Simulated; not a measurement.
# InTe: biaxial against axial strain

Aim: for InTe, strain the cell in the xy plane and along z independently.

Computed with an electronic-structure code (DFT PBE, scalar-relativistic, plane waves, PAW, unless a step's input says otherwise).

### 1 The system as given

Symmetry: Fm-3m, No. 225, cubic system. Conventional cell: a = 5.770 Å, b = 5.770 Å, c = 5.770 Å, α = 90.00°, β = 90.00°, γ = 90.00°. In (site symmetry m-3m) has 6 Te at 2.88 Å as nearest neighbours. Te (site symmetry m-3m) has 6 In at 2.88 Å as nearest neighbours.

Coordinates:

```
CELL_PARAMETERS angstrom
0.00000 2.88500 2.88500
2.88500 0.00000 2.88500
2.88500 2.88500 0.00000
ATOMIC_POSITIONS crystal
In 0.00000 0.00000 0.00000
Te 0.50000 0.50000 0.50000
```

Source of the structure: the Crystallography Open Database.

### 2 Probe: one point at the start

input.yaml

```yaml
crystal:
  lattice:
    - [0.0, 2.885, 2.885]
    - [2.885, 0.0, 2.885]
    - [2.885, 2.885, 0.0]
  atoms:
    - { symbol: In, position: [0.0, 0.0, 0.0] }
    - { symbol: Te, position: [0.5, 0.5, 0.5] }
basis:
  ecutwfc: 420
kpoints:
  mp_grid: { grid: [6, 6, 6] }
hamiltonian:
  xc: pbe
scf:
  occupations: { method: gaussian, width: 0.1 }
output:
  forces: true
  stress: true
  eigenvalues: true
```

On the command line:

```console
dft run input.yaml --threads 1 --pin off --max-ram 1228MiB --backend cpu --events-out ev --progress --plain --runs-dir out
```

The program printed (excerpt; [...] marks lines left out):

```text
Warning: RAYON_NUM_THREADS=1 ignored (pool sized by the plan → 1); use --threads N
[...]
Pseudopotentials: kind: paw
Pseudopotential: In, paw, valence charge 13, recommended cutoff 420 eV (normal), In.paw
Pseudopotential: Te, paw, valence charge 16, recommended cutoff 420 eV (normal), Te.paw
Functional definition: PBE
[...]
Crystal: 2 atoms, lattice volume = 48.025 Å³
Basis set: ecut = 420 eV, 941 PW (Γ), exchange–correlation on 60×60×60 points (8 copies of the dense FFT grid, shifted against one another)
Bands: 19, of which v1, the nominal top of the filled ones, is band 15 counted from 1 (14 counted from 0)
Symmetry: 48 space group operations
Space group: Fm-3m (ITA 225), of the structure as read, at distance tolerance 3.6e-5 Å
k-points: 16 of 216
[...]
SCF iter   1: F=—  HF=-12577.682394 eV  |F-HF|=—  |Δ(HF+E_count)|=         —  Δρ=1.66e-3  dr2=8.12e-4  ethr=1.77e-3  ⟨swp⟩=5.9  Hψ=1529  notcnv=0
[...]
SCF iter   7: F=-12577.680825 eV  HF=-12577.680825 eV  |F-HF|=7.29e-9  |Δ(HF+E_count)|=   7.62e-8  Δρ=4.75e-6  dr2=8.47e-9  ethr=3.45e-10  ⟨swp⟩=6.9  Hψ=1433  notcnv=0
[...]
SCF converged after 7 iterations
Free energy (F): -12577.680825 eV
[...]
E sigma→0 (E₀):  -12577.673332 eV
Entropy (-TS):   -0.014987 eV (-7.493 meV/atom)
Fermi energy:    13.084155 eV
[...]
--- Forces (eV/Å), atoms counted from 1 ---
  atom   1  In    -0.00000000     0.00000000    -0.00000000
  atom   2  Te     0.00000000     0.00000000     0.00000000
[...]
--- Stress (GPa, compression-positive) ---
       19.317712       0.000000       0.000000
       -0.000000      19.317712       0.000000
        0.000000       0.000000      19.317712
  P = ⅓ Tr σ = 19.3177 GPa (193.177 kbar)
--- Band table (eV; the first three rows and the last of 16) ---
  k-point 0: bands = ["-24.3168", "-24.3168", "-24.3070", "-24.3070", "-24.3070", "-1.8574", "-1.8574", "-1.8181", "-1.8181", "-1.8181", "-0.9461", "11.2149", "11.2149", "11.2149", "12.0935", "18.6485", "18.6485", "18.6485", "19.0429"]
[...]
```

Run time: 1.4 s. Hardware: 1 thread of an Arm CPU, shared host; peak memory 0.3 GiB.

No relaxation comes first: the listed cell is the starting point.

### 3 Zero of the scan

input.yaml: that of step 2 with these lines changed.

```diff
@@ -11,3 +11,3 @@
 kpoints:
-  mp_grid: { grid: [6, 6, 6] }
+  mp_grid: { grid: [14, 14, 14] }
 hamiltonian:
@@ -15,3 +15,3 @@
 scf:
-  occupations: { method: gaussian, width: 0.1 }
+  occupations: { method: gaussian, width: 0.15 }
 output:
```

On the command line:

```console
dft run input.yaml --threads 1 --pin off --max-ram 1228MiB --backend cpu --events-out ev --progress --plain --runs-dir out
```

The program printed (excerpt; [...] marks lines left out):

```text
Warning: RAYON_NUM_THREADS=1 ignored (pool sized by the plan → 1); use --threads N
[...]
Pseudopotentials: kind: paw
Pseudopotential: In, paw, valence charge 13, recommended cutoff 420 eV (normal), In.paw
Pseudopotential: Te, paw, valence charge 16, recommended cutoff 420 eV (normal), Te.paw
Functional definition: PBE
[...]
Crystal: 2 atoms, lattice volume = 48.025 Å³
Basis set: ecut = 420 eV, 941 PW (Γ), exchange–correlation on 60×60×60 points (8 copies of the dense FFT grid, shifted against one another)
Bands: 19, of which v1, the nominal top of the filled ones, is band 15 counted from 1 (14 counted from 0)
Symmetry: 48 space group operations
Space group: Fm-3m (ITA 225), of the structure as read, at distance tolerance 3.6e-5 Å
k-points: 104 of 2744
[...]
SCF iter   1: F=—  HF=-12577.731048 eV  |F-HF|=—  |Δ(HF+E_count)|=         —  Δρ=1.52e-3  dr2=6.19e-4  ethr=1.77e-3  ⟨swp⟩=5.5  Hψ=9631  notcnv=0
[...]
SCF iter   7: F=-12577.729557 eV  HF=-12577.729557 eV  |F-HF|=5.60e-10  |Δ(HF+E_count)|=   1.74e-8  Δρ=2.79e-6  dr2=3.26e-9  ethr=3.45e-10  ⟨swp⟩=6.6  Hψ=9584  notcnv=0
[...]
SCF converged after 7 iterations
Free energy (F): -12577.729557 eV
[...]
E sigma→0 (E₀):  -12577.725846 eV
Entropy (-TS):   -0.007421 eV (-3.711 meV/atom)
Fermi energy:    13.358297 eV
[...]
--- Forces (eV/Å), atoms counted from 1 ---
  atom   1  In    -0.00000000     0.00000000     0.00000000
  atom   2  Te     0.00000000     0.00000000     0.00000000
[...]
--- Stress (GPa, compression-positive) ---
       19.390138       0.000000       0.000000
       -0.000000      19.390138       0.000000
       -0.000000      -0.000000      19.390138
  P = ⅓ Tr σ = 19.3901 GPa (193.901 kbar)
--- Band table (eV; the first three rows and the last of 104) ---
  k-point 0: bands = ["-24.3063", "-24.3063", "-24.2964", "-24.2964", "-24.2964", "-1.8601", "-1.8601", "-1.8208", "-1.8208", "-1.8208", "-0.9432", "11.2179", "11.2179", "11.2179", "12.0947", "18.6492", "18.6492", "18.6492", "19.0428"]
[...]
```

Wall time 5.8 s (1 thread of an Arm CPU, shared host); peak memory 0.37 GiB.

Reference values: F = -12577.7296 eV; pressure 19.39 GPa; largest force 0.000 eV/Å; gap on the mesh none (metal).

### 4 Next: biaxial against axial strain

The cell is strained by p along both x and y and by q along z, with fractional coordinates fixed.

### 5 p = -0.050, q = -0.050

input.yaml: that of step 3 with these lines changed.

```diff
@@ -2,5 +2,5 @@
   lattice:
-    - [0.0, 2.885, 2.885]
-    - [2.885, 0.0, 2.885]
-    - [2.885, 2.885, 0.0]
+    - [0.0, 2.74075, 2.74075]
+    - [2.74075, 0.0, 2.74075]
+    - [2.74075, 2.74075, 0.0]
   atoms:
```

On the command line:

```console
dft run input.yaml --threads 1 --pin off --max-ram 1228MiB --backend cpu --events-out ev --progress --plain --runs-dir out
```

The program printed (excerpt; [...] marks lines left out):

```text
Warning: RAYON_NUM_THREADS=1 ignored (pool sized by the plan → 1); use --threads N
[...]
Pseudopotentials: kind: paw
Pseudopotential: In, paw, valence charge 13, recommended cutoff 420 eV (normal), In.paw
Pseudopotential: Te, paw, valence charge 16, recommended cutoff 420 eV (normal), Te.paw
Functional definition: PBE
[...]
Crystal: 2 atoms, lattice volume = 41.175 Å³
Basis set: ecut = 420 eV, 821 PW (Γ), exchange–correlation on 54×54×54 points (8 copies of the dense FFT grid, shifted against one another)
Bands: 19, of which v1, the nominal top of the filled ones, is band 15 counted from 1 (14 counted from 0)
Symmetry: 48 space group operations
Space group: Fm-3m (ITA 225), of the structure as read, at distance tolerance 3.5e-5 Å
k-points: 104 of 2744
[...]
SCF iter   1: F=—  HF=-12576.415607 eV  |F-HF|=—  |Δ(HF+E_count)|=         —  Δρ=1.48e-3  dr2=7.85e-4  ethr=1.77e-3  ⟨swp⟩=5.2  Hψ=9526  notcnv=0
[...]
SCF iter   6: F=-12576.414109 eV  HF=-12576.414109 eV  |F-HF|=5.61e-9  |Δ(HF+E_count)|=   1.80e-8  Δρ=5.33e-6  dr2=7.71e-9  ethr=3.45e-10  ⟨swp⟩=6.6  Hψ=9275  notcnv=0
[...]
SCF converged after 6 iterations
Free energy (F): -12576.414109 eV
[...]
E sigma→0 (E₀):  -12576.411838 eV
Entropy (-TS):   -0.004543 eV (-2.271 meV/atom)
Fermi energy:    16.508420 eV
[...]
--- Forces (eV/Å), atoms counted from 1 ---
  atom   1  In    -0.00000000     0.00000000     0.00000000
  atom   2  Te     0.00000000    -0.00000000     0.00000000
[...]
--- Stress (GPa, compression-positive) ---
       45.344437       0.000000      -0.000000
        0.000000      45.344437       0.000000
       -0.000000       0.000000      45.344437
  P = ⅓ Tr σ = 45.3444 GPa (453.444 kbar)
--- Band table (eV; the first three rows and the last of 104) ---
  k-point 0: bands = ["-21.6800", "-21.6800", "-21.6594", "-21.6594", "-21.6594", "0.6480", "0.7321", "0.7321", "0.7840", "0.7840", "0.7840", "13.9940", "13.9940", "13.9940", "16.3416", "21.6275", "21.6275", "21.6275", "22.3148"]
[...]
```

Wall time 5 s (1 thread of an Arm CPU, shared host); peak memory 0.36 GiB.

### 6 At p = -0.050, q = 0.000

input.yaml: that of step 5 with these lines changed.

```diff
@@ -2,4 +2,4 @@
   lattice:
-    - [0.0, 2.74075, 2.74075]
-    - [2.74075, 0.0, 2.74075]
+    - [0.0, 2.74075, 2.885]
+    - [2.74075, 0.0, 2.885]
     - [2.74075, 2.74075, 0.0]
```

On the command line:

```console
dft run input.yaml --threads 1 --pin off --max-ram 1228MiB --backend cpu --events-out ev --progress --plain --runs-dir out
```

The program printed (excerpt; [...] marks lines left out):

```text
[...]
SCF converged after 7 iterations
Free energy (F): -12576.885877 eV
[...]
E sigma→0 (E₀):  -12576.882366 eV
Entropy (-TS):   -0.007021 eV (-3.511 meV/atom)
Fermi energy:    15.395768 eV
[...]
--- Forces (eV/Å), atoms counted from 1 ---
  atom   1  In    -0.00000000     0.00000000    -0.00000000
  atom   2  Te     0.00000000     0.00000000    -0.00000000
[...]
--- Stress (GPa, compression-positive) ---
       40.353821       0.000000       0.000000
        0.000000      40.353821       0.000000
        0.000000       0.000000      26.559148
  P = ⅓ Tr σ = 35.7556 GPa (357.556 kbar)
--- Band table (eV; the first three rows and the last of 244) ---
  k-point 0: bands = ["-22.6195", "-22.6015", "-22.5716", "-22.5667", "-22.5667", "-0.2715", "-0.1979", "-0.1661", "-0.1109", "-0.1109", "0.1961", "12.8393", "12.8393", "13.3591", "14.8670", "20.2444", "20.3604", "20.7237", "20.7237"]
[...]
```

Wall time 12 s (1 thread of an Arm CPU, shared host); peak memory 0.44 GiB.

### 7 Point p = -0.050, q = 0.050

input.yaml: that of step 6 with these lines changed.

```diff
@@ -2,4 +2,4 @@
   lattice:
-    - [0.0, 2.74075, 2.885]
-    - [2.74075, 0.0, 2.885]
+    - [0.0, 2.74075, 3.02925]
+    - [2.74075, 0.0, 3.02925]
     - [2.74075, 2.74075, 0.0]
```

On the command line:

```console
dft run input.yaml --threads 1 --pin off --max-ram 1228MiB --backend cpu --events-out ev --progress --plain --runs-dir out
```

The program printed (excerpt; [...] marks lines left out):

```text
[...]
SCF converged after 6 iterations
Free energy (F): -12577.163261 eV
[...]
E sigma→0 (E₀):  -12577.160204 eV
Entropy (-TS):   -0.006114 eV (-3.057 meV/atom)
Fermi energy:    14.426825 eV
[...]
--- Forces (eV/Å), atoms counted from 1 ---
  atom   1  In    -0.00000000     0.00000000     0.00000000
  atom   2  Te     0.00000000     0.00000000     0.00000000
[...]
--- Stress (GPa, compression-positive) ---
       36.630895       0.000000       0.000000
        0.000000      36.630895       0.000000
        0.000000       0.000000      14.957783
  P = ⅓ Tr σ = 29.4065 GPa (294.065 kbar)
--- Band table (eV; the first three rows and the last of 244) ---
  k-point 0: bands = ["-23.4634", "-23.4469", "-23.3851", "-23.3851", "-23.3801", "-1.1879", "-1.0656", "-1.0477", "-0.9645", "-0.9645", "-0.2828", "11.8091", "11.8091", "12.7001", "13.5893", "18.4294", "19.2333", "19.9513", "19.9513"]
[...]
```

Run time: 13 s. Hardware: 1 thread of an Arm CPU, shared host; peak memory 0.45 GiB.

### 8 p = 0.000, q = -0.050

input.yaml: that of step 7 with these lines changed.

```diff
@@ -2,5 +2,5 @@
   lattice:
-    - [0.0, 2.74075, 3.02925]
-    - [2.74075, 0.0, 3.02925]
-    - [2.74075, 2.74075, 0.0]
+    - [0.0, 2.885, 2.74075]
+    - [2.885, 0.0, 2.74075]
+    - [2.885, 2.885, 0.0]
   atoms:
```

On the command line:

```console
dft run input.yaml --threads 1 --pin off --max-ram 1228MiB --backend cpu --events-out ev --progress --plain --runs-dir out
```

The program printed (excerpt; [...] marks lines left out):

```text
[...]
SCF converged after 6 iterations
Free energy (F): -12577.323404 eV
[...]
E sigma→0 (E₀):  -12577.319449 eV
Entropy (-TS):   -0.007909 eV (-3.955 meV/atom)
Fermi energy:    14.347271 eV
[...]
--- Forces (eV/Å), atoms counted from 1 ---
  atom   1  In     0.00000000    -0.00000000    -0.00000000
  atom   2  Te     0.00000000     0.00000000     0.00000000
[...]
--- Stress (GPa, compression-positive) ---
       22.754484       0.000000       0.000000
        0.000000      22.754484      -0.000000
        0.000000       0.000000      36.041452
  P = ⅓ Tr σ = 27.1835 GPa (271.835 kbar)
--- Band table (eV; the first three rows and the last of 244) ---
  k-point 0: bands = ["-23.4929", "-23.4661", "-23.4661", "-23.4445", "-23.4327", "-1.1247", "-1.0197", "-1.0140", "-1.0140", "-0.9644", "-0.3858", "11.7175", "12.2772", "12.2772", "13.4526", "19.4946", "19.4946", "19.6140", "19.6140"]
[...]
```

It took 13 s on 1 thread of an Arm CPU, shared host; peak memory 0.45 GiB.

[end of part 1 of 2]
